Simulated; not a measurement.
**H2Br (doublet): correlated methods under varied settings at distance Br1–H2 along a hydrogen transfer = 1.538 Å**

Aim: run H2Br (doublet) at one geometry under a spread of methods and options, and see what each costs and gives.

The runs use an electronic-structure code, Gaussian basis; the settings change from run to run.

6 further runs of the same task are left out: 5 that didn't finish, 1 set aside as unsound or not needed.

## 1. The geometry

The geometry derives from fragments relaxed apart (PBE0/def2-TZVP) and kept rigid, so it is no stationary point. A hydrogen atom is moved between rigid fragments. No spin-orbit coupling is included. The filled d shell of Br may be among the frozen orbitals whatever the setting's name suggests; the logs give the count.

3 atoms, charge 0, spin multiplicity 2.

Atoms are counted from 1 here; the program's logs count them from 0.

Bond lengths: Br1–H2 1.538 Å.

## 2. CISD/6-31G

Input file in.yaml:

```yaml
crystal:
  periodic: [false, false, false]
  atoms:
    - {symbol: Br, position_ang: [0.000000, 0.000000, -1.326000]}
    - {symbol: H, position_ang: [0.000000, 0.000000, 0.212000]}
    - {symbol: H, position_ang: [0.000000, 0.000000, 1.114000]}
basis:
  gaussian: {orbitals: 6-31G}
magnetization: {spin_polarized: false, initial_magnetization: 1}
correlation: {active_space: {ras: {orbitals: [4, 1, 14], electrons: 9, max_holes: 2, max_particles: 2}, fixed_orbitals: true}}
accuracy: high
```

Command:

```sh
$ dft run in.yaml --threads 1 --pin off --events-out ev --progress --plain --max-ram 2393MiB
```

Log:

```text
Functional definition: HF
  name "HF"
  cite "Fock, Z. Phys. 61, 126 (1930) doi:10.1007/BF01340294"
  parent pbe
  exchange = exact_x
  correlation = 0
487 factors; integrals over basis functions are off by at most 4.7e-9 eV
mean field evaluation 1: about -70017.3533 eV, gradient 9.1e0 eV
mean field evaluation 2: about -70017.3580 eV, gradient 9.1e0 eV
mean field evaluation 4: about -70017.8002 eV, gradient 1.1e0 eV
mean field evaluation 8: about -70017.8025 eV, gradient 5.0e-4 eV
mean field -70017.80254648 eV, -2573.1067838120 hartree, gradient 1.1e-8 eV, S^2 0.750000; 0 other end points of the search recorded, 0 dependent functions left out
reference -70017.80254648 eV, -2573.1067838120 hartree; 19, 18 occupied and 14, 15 virtual orbitals, 487 factors
state -70019.66761024 eV, -2573.1753236410 hartree
Total energy: -70019.66761024 eV, -2573.1753236410 hartree
```

Wall time 0.75 s (1 thread of AMD EPYC 7R43, shared host).

From the report: 2,408 determinants.

## 3. HF/STO-3G

Input file in.yaml:

```yaml
crystal:
  periodic: [false, false, false]
  atoms:
    - {symbol: Br, position_ang: [0.000000, 0.000000, -1.326000]}
    - {symbol: H, position_ang: [0.000000, 0.000000, 0.212000]}
    - {symbol: H, position_ang: [0.000000, 0.000000, 1.114000]}
basis:
  gaussian: {orbitals: STO-3G}
magnetization: {spin_polarized: false, initial_magnetization: 1}
hamiltonian: {xc: hf}
output: {forces: true, orbitals: {seedname: orbitals}}
```

Launched as before.

Log:

```text
Functional definition: HF
  name "HF"
  cite "Fock, Z. Phys. 61, 126 (1930) doi:10.1007/BF01340294"
  parent pbe
  exchange = exact_x
  correlation = 0
197 factors; integrals over basis functions are off by at most 1.9e-5 eV
mean field evaluation 1: about -69271.1442 eV, gradient 7.6e0 eV
mean field evaluation 2: about -69271.1533 eV, gradient 7.6e0 eV
mean field evaluation 4: about -69271.6605 eV, gradient 4.2e-1 eV
mean field evaluation 8: about -69271.6686 eV, gradient 4.8e-3 eV
mean field -69271.66862389 eV, -2545.6868679046 hartree, gradient 1.4e-5 eV, S^2 0.750000; 0 other end points of the search recorded, 0 dependent functions left out
the calculation of the forces begins
reference -69271.66862389 eV, -2545.6868679046 hartree; 19, 18 occupied and 1, 2 virtual orbitals, 197 factors
Total energy: -69271.66862389 eV, -2545.6868679046 hartree
Atom 0 at     0.000000     0.000000    -1.326000 Å, force    -0.000000    -0.000000    -2.892671 eV/Å
Atom 1 at     0.000000     0.000000     0.212000 Å, force    -0.000000     0.000000     4.534285 eV/Å
Atom 2 at     0.000000     0.000000     1.114000 Å, force     0.000000     0.000000    -1.641614 eV/Å
Dipole moment:     0.000000     0.000000     0.200679 e Å
```

Wall time 0.12 s (1 thread of AMD EPYC 7R43, shared host).

## 4. BCCD(T) on UHF/cc-pVDZ

Input file in.yaml:

```yaml
crystal:
  periodic: [false, false, false]
  atoms:
    - {symbol: Br, position_ang: [0.000000, 0.000000, -1.326000]}
    - {symbol: H, position_ang: [0.000000, 0.000000, 0.212000]}
    - {symbol: H, position_ang: [0.000000, 0.000000, 1.114000]}
basis:
  gaussian: {orbitals: cc-pVDZ}
magnetization: {spin_polarized: true, initial_magnetization: 1}
correlation: {method: bccd_t, electrons: valence}
```

The command is unchanged.

Log:

```text
Functional definition: HF
  name "HF"
  cite "Fock, Z. Phys. 61, 126 (1930) doi:10.1007/BF01340294"
  parent pbe
  exchange = exact_x
  correlation = 0
401 factors; integrals over basis functions are off by at most 1.1e-3 eV
mean field evaluation 1: about -70026.6588 eV, gradient 7.4e0 eV
mean field evaluation 2: about -70026.6590 eV, gradient 7.4e0 eV
mean field evaluation 4: about -70027.2469 eV, gradient 1.3e0 eV
mean field evaluation 8: about -70027.2728 eV, gradient 2.8e-2 eV
mean field evaluation 16: about -70027.2692 eV, gradient 4.4e-1 eV
mean field evaluation 32: about -70025.4155 eV, gradient 6.3e-1 eV
mean field -70027.27281925 eV, -2573.4548099172 hartree, gradient 2.1e-6 eV, S^2 0.785044; 1 other end points of the search recorded, 0 dependent functions left out
determinant -70027.27281925 eV, -2573.4548099172 hartree, with singles and doubles -70031.75213818 eV, -2573.6194218518 hartree
determinant -70025.41943874 eV, -2573.3866994398 hartree, with singles and doubles -70029.89576019 eV, -2573.5512012188 hartree
9 core orbitals not correlated: weight in the atoms' cores, before any rotation towards them, 1.000 or more for the frozen orbitals, at most 0.000 for the correlated occupied ones
reference -70027.27281925 eV, -2573.4548099172 hartree; 10, 9 occupied and 18, 19 virtual orbitals, 401 factors
second order -3.96626875 eV of doubles, -0.00000000 eV of singles
cycle   1  -4.47692792 eV  change    2.4e-3 eV  update   2.7e-3
cycle   2  -4.47639558 eV  change    5.3e-4 eV  update   1.0e-3
cycle   3  -4.47646300 eV  change   -6.7e-5 eV  update   4.4e-4
cycle   4  -4.47667429 eV  change   -2.1e-4 eV  update   1.6e-4
cycle   5  -4.47678565 eV  change   -1.1e-4 eV  update   7.0e-5
cycle   6  -4.47678067 eV  change    5.0e-6 eV  update   2.7e-5
cycle   7  -4.47677631 eV  change    4.4e-6 eV  update   9.0e-6
perturbative correction -0.07519932 eV, -0.0027635241 hartree
Total energy: -70031.82479488 eV, -2573.6220919362 hartree
```

It took 1.5 s on 1 thread of AMD EPYC 7R43, shared host.

From the report: ⟨S²⟩ of the determinant 0.785 (pure doublet: 0.75); correlation -4.5520 eV; largest double amplitude 0.07.

## 5. BCCD on ROHF/6-31G

Input file in.yaml:

```yaml
crystal:
  periodic: [false, false, false]
  atoms:
    - {symbol: Br, position_ang: [0.000000, 0.000000, -1.326000]}
    - {symbol: H, position_ang: [0.000000, 0.000000, 0.212000]}
    - {symbol: H, position_ang: [0.000000, 0.000000, 1.114000]}
basis:
  gaussian: {orbitals: 6-31G}
magnetization: {spin_polarized: false, initial_magnetization: 1}
correlation: {method: bccd, electrons: valence}
```

Same command.

Log:

```text
Functional definition: HF
  name "HF"
  cite "Fock, Z. Phys. 61, 126 (1930) doi:10.1007/BF01340294"
  parent pbe
  exchange = exact_x
  correlation = 0
323 factors; integrals over basis functions are off by at most 6.9e-4 eV
mean field evaluation 1: about -70017.3560 eV, gradient 9.1e0 eV
mean field evaluation 2: about -70017.3580 eV, gradient 9.1e0 eV
mean field evaluation 4: about -70017.8002 eV, gradient 1.1e0 eV
mean field evaluation 8: about -70017.8024 eV, gradient 4.8e-4 eV
mean field evaluation 16: about -70017.8024 eV, gradient 1.2e-6 eV
mean field evaluation 32: about -70016.1520 eV, gradient 4.0e-3 eV
mean field -70017.80241928 eV, -2573.1067791374 hartree, gradient 1.2e-6 eV, S^2 0.750000; 1 other end points of the search recorded, 0 dependent functions left out
determinant -70017.80241928 eV, -2573.1067791374 hartree, with singles and doubles -70023.12737001 eV, -2573.3024674675 hartree
determinant -70016.15202350 eV, -2573.0461282111 hartree, with singles and doubles -70021.16078778 eV, -2573.2301969035 hartree
9 core orbitals not correlated: weight in the atoms' cores, before any rotation towards them, 1.000 or more for the frozen orbitals, at most 0.000 for the correlated occupied ones
reference -70017.80241928 eV, -2573.1067791374 hartree; 10, 9 occupied and 14, 15 virtual orbitals, 323 factors
second order -5.08171364 eV of doubles, -0.12977538 eV of singles
cycle   1  -5.32638718 eV  change   -1.4e-3 eV  update   4.6e-3
cycle   2  -5.32346495 eV  change    2.9e-3 eV  update   1.6e-3
cycle   3  -5.32286840 eV  change    6.0e-4 eV  update   8.0e-4
cycle   4  -5.32223219 eV  change    6.4e-4 eV  update   2.0e-4
cycle   5  -5.32224965 eV  change   -1.7e-5 eV  update   5.6e-5
cycle   6  -5.32219990 eV  change    5.0e-5 eV  update   1.7e-5
cycle   7  -5.32220046 eV  change   -5.6e-7 eV  update   7.7e-6
Total energy: -70023.12461974 eV, -2573.3023663967 hartree
```

It took 0.93 s on 1 thread of AMD EPYC 7R43, shared host.

From the report: correlation -5.3222 eV; largest double amplitude 0.08.

## 6. CCSD on ROHF/def2-SVP

in.yaml: that of step 5 with these lines changed.

```diff
@@ -7,4 +7,5 @@
 basis:
-  gaussian: {orbitals: 6-31G}
+  gaussian: {orbitals: def2-SVP}
 magnetization: {spin_polarized: false, initial_magnetization: 1}
-correlation: {method: bccd, electrons: valence}
+correlation: {method: ccsd, electrons: outside_noble_gas}
+output: {forces: true}
```

The command is unchanged.

Log:

```text
Functional definition: HF
  name "HF"
  cite "Fock, Z. Phys. 61, 126 (1930) doi:10.1007/BF01340294"
  parent pbe
  exchange = exact_x
  correlation = 0
412 factors; integrals over basis functions are off by at most 1.0e-3 eV
mean field evaluation 1: about -70018.8310 eV, gradient 8.3e0 eV
mean field evaluation 2: about -70018.8357 eV, gradient 8.3e0 eV
mean field evaluation 4: about -70019.2096 eV, gradient 1.0e0 eV
mean field evaluation 8: about -70019.2156 eV, gradient 3.5e-3 eV
mean field evaluation 16: about -70019.2109 eV, gradient 1.0e0 eV
mean field evaluation 32: about -70017.6514 eV, gradient 1.0e0 eV
mean field evaluation 64: about -70017.5281 eV, gradient 4.6e-2 eV
mean field evaluation 96: about -70017.5280 eV, gradient 2.6e-1 eV
mean field -70019.21559474 eV, -2573.1587123778 hartree, gradient 1.5e-6 eV, S^2 0.750000; 3 other end points of the search recorded, 0 dependent functions left out
determinant -70019.21559474 eV, -2573.1587123778 hartree, with singles and doubles -70023.77850434 eV, -2573.3263962126 hartree
determinant -70017.52813163 eV, -2573.0966992524 hartree, with singles and doubles -70021.91405309 eV, -2573.2578788932 hartree
14 core orbitals not correlated: weight in the atoms' cores, before any rotation towards them, 1.000 or more for the frozen orbitals, at most 0.000 for the correlated occupied ones
reference -70019.21559474 eV, -2573.1587123778 hartree; 5, 4 occupied and 23, 24 virtual orbitals, 412 factors
second order -3.91704561 eV of doubles, -0.13891677 eV of singles
cycle   1  -4.56297383 eV  change   -6.4e-5 eV  update   2.0e-4
cycle   2  -4.56297386 eV  change   -2.5e-8 eV  update   1.1e-4
cycle   3  -4.56295551 eV  change    1.8e-5 eV  update   3.4e-5
cycle   4  -4.56294752 eV  change    8.0e-6 eV  update   1.6e-5
cycle   5  -4.56296346 eV  change   -1.6e-5 eV  update   3.8e-6
cycle   6  -4.56296580 eV  change   -2.3e-6 eV  update   9.6e-7
the calculation of the forces begins
Total energy: -70023.77856054 eV, -2573.3263982779 hartree
Atom 0 at     0.000000     0.000000    -1.326000 Å, force    -0.000000    -0.000000    -1.851328 eV/Å
Atom 1 at     0.000000     0.000000     0.212000 Å, force     0.000000     0.000000     1.632042 eV/Å
Atom 2 at     0.000000     0.000000     1.114000 Å, force    -0.000000    -0.000000     0.219286 eV/Å
Dipole moment:    -0.000000     0.000000     0.220251 e Å
```

It took 1.5 s on 1 thread of AMD EPYC 7R43, shared host.

From the report: correlation -4.5630 eV; T1 0.020; largest double amplitude 0.07.

## 7. MRCISD+Q(relaxed)(3,7)/6-31G

in.yaml: that of step 6 with these lines changed.

```diff
@@ -7,5 +7,4 @@
 basis:
-  gaussian: {orbitals: def2-SVP}
+  gaussian: {orbitals: 6-31G}
 magnetization: {spin_polarized: false, initial_magnetization: 1}
-correlation: {method: ccsd, electrons: outside_noble_gas}
-output: {forces: true}
+correlation: {method: fic_mrcisd_q_relaxed, electrons: outside_noble_gas, active_space: {window: {electrons: 3, orbitals: 7}, states: [{multiplicity: 2, weights: [1, 1]}], root: 1}}
```

Launched as before.

Log:

```text
Functional definition: HF
  name "HF"
  cite "Fock, Z. Phys. 61, 126 (1930) doi:10.1007/BF01340294"
  parent pbe
  exchange = exact_x
  correlation = 0
499 factors; integrals over basis functions are off by at most 6.5e-8 eV
mean field evaluation 1: about -70017.3554 eV, gradient 9.1e0 eV
mean field evaluation 2: about -70017.3579 eV, gradient 9.1e0 eV
mean field evaluation 4: about -70017.8001 eV, gradient 1.1e0 eV
mean field evaluation 8: about -70017.8025 eV, gradient 5.3e-4 eV
mean field -70017.80254647 eV, -2573.1067838117 hartree, gradient 1.3e-6 eV, S^2 0.750000; 0 other end points of the search recorded, 0 dependent functions left out
reference -70017.80254647 eV, -2573.1067838117 hartree; 19, 18 occupied and 14, 15 virtual orbitals, 499 factors
state -70017.91611748 eV, -2573.1109574692 hartree
state -70016.41396870 eV, -2573.0557545197 hartree
contracted CI cycle   1: correlation 0.00000000 eV, 0.0000000000 hartree, residual 1.08e1 eV
contracted CI cycle   2: correlation -1.66889628 eV, -0.0613308072 hartree, residual 2.44e0 eV
contracted CI cycle   3: correlation -1.75327265 eV, -0.0644315813 hartree, residual 6.40e-1 eV
contracted CI cycle   4: correlation -1.75941057 eV, -0.0646571458 hartree, residual 2.13e-1 eV
contracted CI cycle   5: correlation -1.76006096 eV, -0.0646810472 hartree, residual 6.63e-2 eV
contracted CI cycle   6: correlation -1.76012174 eV, -0.0646832809 hartree, residual 2.52e-2 eV
contracted CI cycle   7: correlation -1.76013010 eV, -0.0646835880 hartree, residual 8.99e-3 eV
contracted CI cycle   8: correlation -1.76013125 eV, -0.0646836304 hartree, residual 3.63e-3 eV
contracted CI cycle   9: correlation -1.76013146 eV, -0.0646836381 hartree, residual 1.23e-3 eV
state -70017.91611748 eV, -2573.1109574692 hartree; corrected -70019.75037527 eV, -2573.1783651999 hartree
contracted CI cycle   1: correlation 0.00000000 eV, 0.0000000000 hartree, residual 1.02e1 eV
contracted CI cycle   2: correlation -1.24927824 eV, -0.0459101284 hartree, residual 2.00e0 eV
contracted CI cycle   3: correlation -1.30490530 eV, -0.0479543852 hartree, residual 7.34e-1 eV
contracted CI cycle   4: correlation -1.31171536 eV, -0.0482046505 hartree, residual 3.09e-1 eV
contracted CI cycle   5: correlation -1.31302764 eV, -0.0482528756 hartree, residual 1.10e-1 eV
contracted CI cycle   6: correlation -1.31320120 eV, -0.0482592539 hartree, residual 3.75e-2 eV
contracted CI cycle   7: correlation -1.31322012 eV, -0.0482599493 hartree, residual 1.12e-2 eV
contracted CI cycle   8: correlation -1.31322188 eV, -0.0482600140 hartree, residual 3.37e-3 eV
contracted CI cycle   9: correlation -1.31322206 eV, -0.0482600205 hartree, residual 1.15e-3 eV
state -70016.41396870 eV, -2573.0557545197 hartree; corrected -70017.75852488 eV, -2573.1051660481 hartree
Total energy: -70017.75852488 eV, -2573.1051660481 hartree
```

Wall time 3.7 s (1 thread of AMD EPYC 7R43, shared host).

From the report: 75 determinants; active occupations (of the averaged states) 1.50, 1.49, 0.01, 0.00, 0.00, 0.00, 0.00.

## 8. CASCI(5,8)/6-31G

Input file in.yaml:

```yaml
crystal:
  periodic: [false, false, false]
  atoms:
    - {symbol: Br, position_ang: [0.000000, 0.000000, -1.326000]}
    - {symbol: H, position_ang: [0.000000, 0.000000, 0.212000]}
    - {symbol: H, position_ang: [0.000000, 0.000000, 1.114000]}
basis:
  gaussian: {orbitals: 6-31G}
magnetization: {spin_polarized: false, initial_magnetization: 1}
correlation: {active_space: {window: {electrons: 5, orbitals: 8}, fixed_orbitals: true, states: [{multiplicity: 2, weights: [1, 1, 1, 1]}]}}
```

Same command.

Log:

```text
Functional definition: HF
  name "HF"
  cite "Fock, Z. Phys. 61, 126 (1930) doi:10.1007/BF01340294"
  parent pbe
  exchange = exact_x
  correlation = 0
499 factors; integrals over basis functions are off by at most 6.5e-8 eV
mean field evaluation 1: about -70017.3554 eV, gradient 9.1e0 eV
mean field evaluation 2: about -70017.3579 eV, gradient 9.1e0 eV
mean field evaluation 4: about -70017.8001 eV, gradient 1.1e0 eV
mean field evaluation 8: about -70017.8025 eV, gradient 5.3e-4 eV
mean field -70017.80254647 eV, -2573.1067838117 hartree, gradient 1.3e-6 eV, S^2 0.750000; 0 other end points of the search recorded, 0 dependent functions left out
reference -70017.80254647 eV, -2573.1067838117 hartree; 19, 18 occupied and 14, 15 virtual orbitals, 499 factors
state -70018.16411604 eV, -2573.1200712481 hartree
state -70016.23965801 eV, -2573.0493487200 hartree
state -70016.23965801 eV, -2573.0493487200 hartree
state -70008.07820344 eV, -2572.7494207968 hartree
Total energy: -70014.68040887 eV, -2572.9920473712 hartree
```

It took 0.36 s on 1 thread of AMD EPYC 7R43, shared host.

From the report: 384 determinants; active occupations (of the averaged states) 1.74, 1.74, 1.25, 0.25, 0.01, 0.01, 0.00, 0.00.

## 9. MRCISD+Q(relaxed)(7,7)/6-31G

in.yaml: that of step 8 with these lines changed.

```diff
@@ -9,2 +9,2 @@
 magnetization: {spin_polarized: false, initial_magnetization: 1}
-correlation: {active_space: {window: {electrons: 5, orbitals: 8}, fixed_orbitals: true, states: [{multiplicity: 2, weights: [1, 1, 1, 1]}]}}
+correlation: {method: fic_mrcisd_q_relaxed, electrons: outside_noble_gas, active_space: {window: {electrons: 7, orbitals: 7}}}
```

Launched as before.

Log:

```text
Functional definition: HF
  name "HF"
  cite "Fock, Z. Phys. 61, 126 (1930) doi:10.1007/BF01340294"
  parent pbe
  exchange = exact_x
  correlation = 0
323 factors; integrals over basis functions are off by at most 6.9e-4 eV
mean field evaluation 1: about -70017.3560 eV, gradient 9.1e0 eV
mean field evaluation 2: about -70017.3580 eV, gradient 9.1e0 eV
mean field evaluation 4: about -70017.8002 eV, gradient 1.1e0 eV
mean field evaluation 8: about -70017.8024 eV, gradient 4.8e-4 eV
mean field -70017.80241928 eV, -2573.1067791374 hartree, gradient 1.2e-6 eV, S^2 0.750000; 0 other end points of the search recorded, 0 dependent functions left out
reference -70017.80241928 eV, -2573.1067791374 hartree; 19, 18 occupied and 14, 15 virtual orbitals, 323 factors
state -70018.89359486 eV, -2573.1468791005 hartree
contracted CI cycle   1: correlation 0.00000000 eV, 0.0000000000 hartree, residual 8.62e0 eV
contracted CI cycle   2: correlation -0.78926228 eV, -0.0290048539 hartree, residual 1.55e0 eV
contracted CI cycle   3: correlation -0.82247616 eV, -0.0302254414 hartree, residual 5.35e-1 eV
contracted CI cycle   4: correlation -0.82668176 eV, -0.0303799945 hartree, residual 2.04e-1 eV
contracted CI cycle   5: correlation -0.82730990 eV, -0.0304030781 hartree, residual 8.26e-2 eV
contracted CI cycle   6: correlation -0.82743675 eV, -0.0304077397 hartree, residual 4.06e-2 eV
contracted CI cycle   7: correlation -0.82747513 eV, -0.0304091501 hartree, residual 2.49e-2 eV
contracted CI cycle   8: correlation -0.82749226 eV, -0.0304097795 hartree, residual 2.09e-2 eV
contracted CI cycle   9: correlation -0.82750273 eV, -0.0304101644 hartree, residual 1.44e-2 eV
contracted CI cycle  10: correlation -0.82750684 eV, -0.0304103155 hartree, residual 7.46e-3 eV
contracted CI cycle  11: correlation -0.82750789 eV, -0.0304103542 hartree, residual 3.42e-3 eV
contracted CI cycle  12: correlation -0.82750810 eV, -0.0304103619 hartree, residual 1.48e-3 eV
state -70018.89359486 eV, -2573.1468791005 hartree; corrected -70019.73296795 eV, -2573.1777254924 hartree
Total energy: -70019.73296795 eV, -2573.1777254924 hartree
```

Wall time 4.8 s (1 thread of AMD EPYC 7R43, shared host).

From the report: 1,225 determinants; active occupations 1.99, 1.99, 1.97, 1.00, 0.03, 0.01, 0.01.

## 10. The runs in one table

Where basis and cores are those of an earlier FCI/6-31G run (-70019.7339 eV), and the state is the same kind, the miss against it is given.

```csv
level,correlated,functions,energy (eV),from FCI (meV),time
CISD/6-31G,outside noble gas,33,-70019.6676,66.3,0.75 s
HF/STO-3G,,20,-69271.6686,,0.12 s
BCCD(T) on UHF/cc-pVDZ,valence,37,-70031.8248,,1.5 s
BCCD on ROHF/6-31G,valence,33,-70023.1246,,0.93 s
CCSD on ROHF/def2-SVP,outside noble gas,42,-70023.7786,,1.5 s
"MRCISD+Q(relaxed)(3,7)/6-31G (excited root 1 of an average)",outside noble gas,33,-70017.7585,,3.7 s
"CASCI(5,8)/6-31G (mean of several states)",,33,-70014.6804,,0.36 s
"MRCISD+Q(relaxed)(7,7)/6-31G",outside noble gas,33,-70019.7330,1.0,4.8 s
```

## 11. Outcome

| quantity | value |
| --- | --- |
| runs | 8 |
| quickest | HF/STO-3G, 0.12 s |
| slowest | MRCISD+Q(relaxed)(7,7)/6-31G, 4.8 s |

In words: Total energies in different bases, with other cores or another treatment of relativity can't be set against each other. MRCISD+Q(relaxed)(7,7)/6-31G took 40 times as long as HF/STO-3G; the jobs differ in more than the method. Among the correlated runs with a miss given, it spans +1 to +66 meV.
